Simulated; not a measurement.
# HfB4C: a trial structure relaxed, part 2 of 4

The task: take a trial cell of HfB4C to zero force and stress.

DFT PBE, scalar-relativistic, plane waves, PAW.

### 4 Coarse relaxation, continued

The end of the coarse run is made exact in the group found at a tolerance of 0.06 Å and reduced to its primitive cell.

input.yaml

```yaml
crystal:
  lattice:
    - [3.0430253801, 0.0, 0.0]
    - [-1.52151269, 2.6353372835, 0.0]
    - [0.0, 0.0, 6.6603917685]
  atoms:
    - { symbol: Hf, position: [0.0, 0.0, 0.0] }
    - { symbol: B, position: [0.0, 0.0, 0.6509260442] }
    - { symbol: B, position: [0.6666666667, 0.3333333333, 0.7329076609] }
    - { symbol: B, position: [0.6666666667, 0.3333333333, 0.2670923391] }
    - { symbol: B, position: [0.0, 0.0, 0.3490739558] }
    - { symbol: C, position: [0.6666666667, 0.3333333333, 0.5] }
basis:
  ecutwfc: 420
kpoints:
  mp_grid: { grid: [6, 6, 4] }
hamiltonian:
  xc: pbe
scf:
  occupations: { method: gaussian, width: 0.1 }
  lower_state_search: "off"
output:
  forces: true
  stress: true
  eigenvalues: true
relax:
  adjacent_minimum: "off"
  f_tol: 0.04
  max_steps: 70
  cell: { stress_tol: 0.4 }
```

On the command line:

```console
$ dft run input.yaml --threads 1 --pin off --max-ram 2560MiB --backend cpu --events-out ev --progress --plain --runs-dir out
```

What it wrote:

```text
Warning: RAYON_NUM_THREADS=1 ignored (pool sized by the plan → 1); use --threads N
Engine: dft, x86_64-unknown-linux-gnu
Pseudopotentials: kind: paw
Pseudopotential: Hf, paw, valence charge 26, recommended cutoff 420 eV (normal), Hf.paw
Pseudopotential: B, paw, valence charge 3, recommended cutoff 420 eV (normal), B.paw
Pseudopotential: C, paw, valence charge 4, recommended cutoff 420 eV (normal), C.paw
Functional definition: PBE
  parameter kappa = 0.804
  parameter beta = 0.06672455060314922
  exchange = pbe_x(kappa = kappa, mu = beta*pi^2/3)
  correlation = pbe_c(beta = beta)
Crystal: 6 atoms, lattice volume = 53.412 Å³
Basis set: ecut = 420 eV, 1019 PW (Γ), exchange–correlation on 48×48×90 points (8 copies of the dense FFT grid, shifted against one another)
Bands: 27, of which v1, the nominal top of the filled ones, is band 21 counted from 1 (20 counted from 0)
Symmetry: 12 space group operations
Space group: P-6m2 (ITA 187), of the structure as read, at distance tolerance 3.8e-5 Å
k-points: 21 of 144 (time reversal used)
Non-local potential: Hf, projectors of the file, l = 0: 3, l = 1: 2, l = 2: 2, l = 3: 3
Non-local potential: B, projectors of the file, l = 0: 2, l = 1: 2, l = 2: 1
Non-local potential: C, projectors of the file, l = 0: 2, l = 1: 2, l = 2: 1
PAW form: soft (Blöchl's): semilocal exchange-correlation on the pseudo side does not see the compensation charge
PAW one-centre angular grid: Hf, 590 points (default); XC on 64 Gauss nodes
PAW one-centre angular grid: B, 110 points (default); XC on 64 Gauss nodes
PAW one-centre angular grid: C, 110 points (default); XC on 64 Gauss nodes
Initial density: superposition of atomic densities (neutral atoms: chi_scale 0, normalization atom), corrected by the library's trained network
Initial wavefunctions: pseudopotential atomic-orbital guess
Functional: x = pbe(κ = 0.804, μ = 0.2195149727645171), c = pbe(β = 0.06672455060314922)
SCF iter   1: F=—  HF=-16594.005146 eV  |F-HF|=—  |Δ(HF+E_count)|=         —  Δρ=9.53e-3  dr2=2.00e-1  ethr=1.77e-3  ⟨swp⟩=5.0  Hψ=2199  notcnv=0
preconditioner: auto → Resta (q_TF=auto, 2.621 Å⁻¹)  ε∞=5.5  [insulator: Δε(μ)=0.144 eV  Ē_g=15.091 eV  σ=0.100 eV  W_gap=0.69  n_scr=22 (ndim 8)  ℏωp=32.1 eV  f_vac=0.000  D(μ)=0.92/eV (n_scr^D=2)  ε∞_Penn≈5.5]
SCF iter   2: F=—  HF=-16593.979861 eV  |F-HF|=—  |Δ(HF+E_count)|=   2.53e-2  Δρ=3.85e-3  dr2=1.02e-2  ethr=4.76e-4  ⟨swp⟩=1.8  Hψ=761  notcnv=0  defer=27
SCF iter   3: F=—  HF=-16593.977717 eV  |F-HF|=—  |Δ(HF+E_count)|=   2.14e-3  Δρ=1.96e-3  dr2=2.12e-3  ethr=2.42e-5  ⟨swp⟩=2.0  Hψ=846  notcnv=0  defer=27
SCF iter   4: F=—  HF=-16593.977527 eV  |F-HF|=—  |Δ(HF+E_count)|=   1.90e-4  Δρ=1.01e-3  dr2=5.23e-4  ethr=5.04e-6  ⟨swp⟩=2.1  Hψ=874  notcnv=0  defer=27
SCF iter   5: F=—  HF=-16593.977393 eV  |F-HF|=—  |Δ(HF+E_count)|=   1.34e-4  Δρ=3.52e-4  dr2=6.39e-5  ethr=1.24e-6  ⟨swp⟩=2.5  Hψ=980  notcnv=0  defer=27
SCF iter   6: F=—  HF=-16593.977400 eV  |F-HF|=—  |Δ(HF+E_count)|=   7.11e-6  Δρ=7.39e-5  dr2=3.65e-6  ethr=1.52e-7  ⟨swp⟩=2.3  Hψ=892  notcnv=0  defer=27
SCF iter   7: F=—  HF=-16593.977400 eV  |F-HF|=—  |Δ(HF+E_count)|=   6.25e-7  Δρ=2.05e-5  dr2=2.30e-7  ethr=8.69e-9  ⟨swp⟩=2.0  Hψ=966  notcnv=0  defer=27
SCF iter   8: F=-16593.977401 eV  HF=-16593.977401 eV  |F-HF|=3.57e-9  |Δ(HF+E_count)|=   9.66e-8  Δρ=2.95e-6  dr2=5.18e-9  ethr=2.38e-10  ⟨swp⟩=8.7  Hψ=2320  notcnv=0
SCF 1 converged in 8 iterations: F = -16593.977401 eV  dr2 = 5.18e-9
relax step   1: F+E_penalty+E_count = -16593.97740056 eV  Δ(F+E_penalty+E_count) = +0.000e0 eV  max|allowed force component| = 1.531e-1 eV/Å  Δτ_max = 0.0000 Å  P = +0.006 GPa  Ω = 53.412 Å³  (8 SCF iters, dr2 threshold 1.00e-7 eV, accepted)
Crystal: 6 atoms, lattice volume = 53.503 Å³
Initial density: handed on by an earlier stage of this run
Initial wavefunctions: those handed on with the density
iter 1 solved again at ethr=3.96e-6 eV; its pass at ethr=3.10e-3 eV (dr2=1.66e-3 eV) is discarded
SCF iter   1: F=—  HF=-16593.978822 eV  |F-HF|=—  |Δ(HF+E_count)|=         —  Δρ=9.46e-4  dr2=1.69e-3  ethr=3.96e-6  ⟨swp⟩=1.3  Hψ=2436  notcnv=0
preconditioner: auto → Resta (q_TF=auto, 2.620 Å⁻¹)  ε∞=5.5  [insulator: Δε(μ)=0.163 eV  Ē_g=15.181 eV  σ=0.100 eV  W_gap=0.74  n_scr=22 (ndim 8)  ℏωp=32.1 eV  f_vac=0.000  D(μ)=1.32/eV (n_scr^D=4)  ε∞_Penn≈5.5]
SCF iter   2: F=—  HF=-16593.978614 eV  |F-HF|=—  |Δ(HF+E_count)|=   2.08e-4  Δρ=4.19e-4  dr2=1.12e-4  ethr=3.96e-6  ⟨swp⟩=1.8  Hψ=616  notcnv=0
SCF iter   3: F=—  HF=-16593.978593 eV  |F-HF|=—  |Δ(HF+E_count)|=   2.09e-5  Δρ=2.31e-4  dr2=2.19e-5  ethr=2.66e-7  ⟨swp⟩=2.7  Hψ=953  notcnv=0
SCF iter   4: F=—  HF=-16593.978590 eV  |F-HF|=—  |Δ(HF+E_count)|=   3.54e-6  Δρ=8.43e-5  dr2=3.04e-6  ethr=5.20e-8  ⟨swp⟩=2.7  Hψ=1066  notcnv=0
SCF iter   5: F=-16593.978587 eV  HF=-16593.978587 eV  |F-HF|=1.10e-9  |Δ(HF+E_count)|=   2.74e-6  Δρ=1.75e-5  dr2=1.66e-7  ethr=1.43e-9  ⟨swp⟩=6.1  Hψ=2556  notcnv=0
SCF 2 converged in 5 iterations: F = -16593.978587 eV  dr2 = 1.66e-7
relax step   2: F+E_penalty+E_count = -16593.97858691 eV  Δ(F+E_penalty+E_count) = -1.186e-3 eV  max|allowed force component| = 9.005e-2 eV/Å  Δτ_max = 0.0022 Å  P = -0.018 GPa  Ω = 53.503 Å³  energy of the carried Pulay correction = -1.541e-4 eV  (5 SCF iters, dr2 threshold 6.00e-7 eV, accepted)
Crystal: 6 atoms, lattice volume = 53.600 Å³
iter 1 solved again at ethr=6.52e-6 eV; its pass at ethr=3.10e-3 eV (dr2=2.74e-3 eV) is discarded
SCF iter   1: F=—  HF=-16593.979263 eV  |F-HF|=—  |Δ(HF+E_count)|=         —  Δρ=1.08e-3  dr2=2.75e-3  ethr=6.52e-6  ⟨swp⟩=1.1  Hψ=2417  notcnv=0
preconditioner: auto → Resta (q_TF=auto, 2.620 Å⁻¹)  ε∞=5.5  [insulator: Δε(μ)=0.159 eV  Ē_g=15.177 eV  σ=0.100 eV  W_gap=0.73  n_scr=22 (ndim 8)  ℏωp=32.1 eV  f_vac=0.000  D(μ)=1.37/eV (n_scr^D=4)  ε∞_Penn≈5.5]
SCF iter   2: F=—  HF=-16593.978934 eV  |F-HF|=—  |Δ(HF+E_count)|=   3.30e-4  Δρ=4.44e-4  dr2=1.65e-4  ethr=6.52e-6  ⟨swp⟩=1.9  Hψ=626  notcnv=0
SCF iter   3: F=—  HF=-16593.978907 eV  |F-HF|=—  |Δ(HF+E_count)|=   2.67e-5  Δρ=2.32e-4  dr2=2.42e-5  ethr=3.93e-7  ⟨swp⟩=2.6  Hψ=932  notcnv=0
SCF iter   4: F=—  HF=-16593.978902 eV  |F-HF|=—  |Δ(HF+E_count)|=   5.27e-6  Δρ=7.90e-5  dr2=3.05e-6  ethr=5.76e-8  ⟨swp⟩=2.1  Hψ=901  notcnv=0
SCF iter   5: F=-16593.978899 eV  HF=-16593.978899 eV  |F-HF|=2.48e-8  |Δ(HF+E_count)|=   2.44e-6  Δρ=1.69e-5  dr2=1.68e-7  ethr=1.22e-9  ⟨swp⟩=6.0  Hψ=2536  notcnv=0
SCF 3 converged in 5 iterations: F = -16593.978899 eV  dr2 = 1.68e-7
relax step   3: F+E_penalty+E_count = -16593.97889920 eV  Δ(F+E_penalty+E_count) = -3.123e-4 eV  max|allowed force component| = 2.657e-2 eV/Å  Δτ_max = 0.0039 Å  P = -0.101 GPa  Ω = 53.600 Å³  energy of the carried Pulay correction = -3.172e-4 eV  (5 SCF iters, dr2 threshold 5.13e-7 eV, accepted)
Initial wavefunctions: pseudopotential atomic-orbital guess (no wavefunctions were taken with the density)
iter 1 solved again at ethr=5.87e-8 eV; its pass at ethr=3.10e-3 eV (dr2=2.47e-5 eV) is discarded
SCF iter   1: F=—  HF=-16593.979167 eV  |F-HF|=—  |Δ(HF+E_count)|=         —  Δρ=1.97e-5  dr2=1.71e-7  ethr=5.87e-8  ⟨swp⟩=3.5  Hψ=3652  notcnv=0
preconditioner: auto → Resta (q_TF=auto, 2.620 Å⁻¹)  ε∞=5.5  [insulator: Δε(μ)=0.153 eV  Ē_g=15.184 eV  σ=0.100 eV  W_gap=0.71  n_scr=22 (ndim 8)  ℏωp=32.1 eV  f_vac=0.000  D(μ)=1.44/eV (n_scr^D=4)  ε∞_Penn≈5.5]
SCF iter   2: F=—  HF=-16593.979166 eV  |F-HF|=—  |Δ(HF+E_count)|=   9.53e-7  Δρ=1.23e-5  dr2=7.52e-8  ethr=4.07e-10  ⟨swp⟩=2.0  Hψ=975  notcnv=0
SCF iter   3: F=—  HF=-16593.979166 eV  |F-HF|=—  |Δ(HF+E_count)|=   4.77e-8  Δρ=3.30e-6  dr2=1.60e-8  ethr=1.79e-10  ⟨swp⟩=2.0  Hψ=922  notcnv=0
SCF iter   4: F=-16593.979166 eV  HF=-16593.979166 eV  |F-HF|=4.07e-10  |Δ(HF+E_count)|=   1.46e-9  Δρ=1.53e-6  dr2=1.19e-9  ethr=9.14e-12  ⟨swp⟩=3.7  Hψ=2479  notcnv=0
SCF 4 converged in 4 iterations: F = -16593.979166 eV  dr2 = 1.19e-9
relax step   4: F+E_penalty+E_count = -16593.97916638 eV  Δ(F+E_penalty+E_count) = -2.672e-4 eV  max|allowed force component| = 2.672e-2 eV/Å  Δτ_max = 0.0000 Å  P = -0.100 GPa  Ω = 53.600 Å³  stress off target by 1.45e-1 GPa  SCF on the basis re-selected at this cell (its energy is not comparable with the rows above)  (4 SCF iters)
basis re-selected at this cell: Δ(F+E_penalty+E_count) = -2.672e-4 eV, ΔP = +0.002 GPa vs the last step (what re-selecting the basis moved, of the pressure what is left beyond the Pulay correction that the steps carried, after the strain that the cell walked since its last selection, with what the two solves' SCF thresholds leave and, on support functions, any second-order correction that the steps lacked; it is no measure of the basis error at this ecutwfc). This SCF's stress stands 1.45e-1 GPa from its target on what of the cell is left free (relax.cell.stress_tol is 4.00e-1 GPa) and its largest allowed force component is 2.67e-2 eV/Å (relax.f_tol is 4.00e-2 eV/Å): within both
SCF converged after 4 iterations
Free energy (F): -16593.979166 eV
Harris-Foulkes:  -16593.979166 eV  (|F-HF|=4.07e-10)
Internal energy: -16593.971985 eV  (E = F + TS)
E sigma→0 (E₀):  -16593.975576 eV
Entropy (-TS):   -0.007181 eV (-1.197 meV/atom)
Fermi energy:    15.261583 eV
--- Per-component energies (eV) ---
  E_band       = 54.544052
  E_kinetic    = 709.429318
  E_local      = -7256.874879  (includes V_loc(G=0)·N_el)
  E_nonlocal   = -1171.318817
  E_hartree    = 3424.707584
  E_xc         = -477.821240
  E_vxc        = -480.145300  (∫ρ·V_xc dr)
  E_paw        = -7341.496858  (= ΣΔE_a)
  E_vpaw       = 1404.036498  (= ΣTr[D̂ρ^β])
  E_aug_tail   = -0.000008  (compensation charges beyond the density's cutoff)
  E_ewald      = -4480.597084
  E_smearing   = -0.007181  (= −TS)
  E_closure    = 0.000000  (closes the sum)
  Σ components = -16593.979166   (vs F -16593.979166, Δ=0.00e0)
--- Forces (eV/Å), atoms counted from 1 ---
  atom   1  Hf     0.00000000    -0.00000000     0.00000000
  atom   2  B      0.00000000     0.00000000     0.02671715
  atom   3  B     -0.00000000    -0.00000000    -0.00027386
  atom   4  B      0.00000000    -0.00000000     0.00027386
  atom   5  B      0.00000000     0.00000000    -0.02671715
  atom   6  C     -0.00000000     0.00000000     0.00000000
  max |Σ_I F_I| component: 9.71e-17 eV/Å
--- Stress (GPa, compression-positive) ---
       -0.145401       0.000000       0.000000
       -0.000000      -0.145401       0.000000
        0.000000       0.000000      -0.007910
  P = ⅓ Tr σ = -0.0996 GPa (-0.996 kbar)
--- Band table (eV; the first three rows and the last of 21) ---
  k-point 0: bands = ["-45.7501", "-14.7030", "-14.0654", "-14.0654", "-2.5518", "2.4310", "4.2364", "4.3106", "4.3106", "4.3130", "4.3584", "4.3584", "4.3713", "5.7589", "10.8504", "11.0476", "11.0476", "11.7313", "14.8700", "14.8700", "14.9831", "16.7742", "16.7742", "18.1710", "18.1710", "20.0335", "20.8792"]
  k-point 1: bands = ["-45.7501", "-14.7032", "-14.0654", "-14.0654", "-2.5158", "2.1419", "4.2395", "4.3088", "4.3105", "4.3105", "4.3586", "4.3586", "4.3713", "6.4892", "9.7140", "11.0259", "11.0259", "12.4069", "14.9410", "14.9410", "14.9705", "16.9886", "16.9886", "17.8878", "17.8878", "19.6310", "20.7157"]
  k-point 2: bands = ["-45.7501", "-14.7034", "-14.0654", "-14.0654", "-2.4784", "1.9003", "4.2410", "4.3067", "4.3104", "4.3104", "4.3588", "4.3588", "4.3712", "8.0148", "8.0537", "11.0047", "11.0047", "12.7655", "14.9549", "15.0141", "15.0141", "17.4042", "17.4042", "17.4784", "17.4784", "19.3324", "20.1390"]
  k-point 20: bands = ["-45.6719", "-14.7264", "-14.6988", "-14.5088", "0.5075", "4.1515", "4.2695", "4.2879", "4.3127", "4.3179", "4.3287", "4.3404", "4.4237", "5.0518", "6.2395", "7.6915", "10.0760", "10.6259", "11.8831", "12.0565", "13.6657", "16.3867", "18.4792", "19.3091", "20.0295", "20.3344", "21.2088"]
--- Relaxed structure (3 steps of the walk, 3 accepted, 1 SCFs on fresh bases) ---
  F+E_penalty+E_count = -16593.97916638 eV   max|allowed force component| = 2.672e-2 eV/Å   (the final SCF, on the basis selected at the relaxed cell)
  cell:  # Å, volume = 53.6001 Å³
    - [3.0495974228320417, -2.8929842064399565e-11, 0.0]
    - [-1.524798711390967, 2.641028839502567, 0.0]
    - [0.0, 0.0, 6.655028956243092]
  atoms:
    - { symbol: Hf, position: [-3.700743415524894e-17, -1.0474938459697375e-33, -2.1704472452870533e-20] }
    - { symbol: B, position: [-3.700743415524894e-17, -1.1449351339919502e-33, 0.6514959805204615] }
    - { symbol: B, position: [0.6666666666666666, 0.3333333333333333, 0.7320445946654174] }
    - { symbol: B, position: [0.6666666666666666, 0.3333333333333333, 0.2679554053345827] }
    - { symbol: B, position: [-3.700743415524894e-17, -1.1449351339919502e-33, 0.34850401947953863] }
    - { symbol: C, position: [0.6666666666666666, 0.3333333333333333, 0.5] }
```

It took 12 s on 1 thread of Intel Xeon at 2.70GHz, shared host; peak memory 0.36 GiB.

The steps of the relaxation:

| step | energy from step 1 (eV/cell) | largest force component (eV/Å) | pressure (GPa) | volume (Å³) |
| --- | --- | --- | --- | --- |
| 1 | 0.0000 | 0.1531 | 0.01 | 53.41 |
| 2 | -0.0012 | 0.0901 | -0.02 | 53.50 |
| 3 | -0.0015 | 0.0266 | -0.10 | 53.60 |
| 4 | -0.0018 | 0.0267 | -0.10 | 53.60 |

Step 1 is the start. Step 4 repeats the geometry before it on a plane-wave basis chosen anew for that cell, so its energy need not be comparable with the rows above.

|  | before | after | change |
| --- | --- | --- | --- |
| a (Å) | 3.043 | 3.050 | +0.2 % |
| b (Å) | 3.043 | 3.050 | +0.2 % |
| c (Å) | 6.660 | 6.655 | -0.1 % |
| volume (Å³/atom) | 8.90 | 8.93 | +0.4 % |
| shortest distance (Å) | 1.551 | 1.544 | -0.5 % |
| space group (0.01 Å) | P-6m2 | P-6m2 | same |

Forces and stress were held to the start's 12 operations: a distortion of lower symmetry was not tested.

(Part 2 of 4 ends here.)
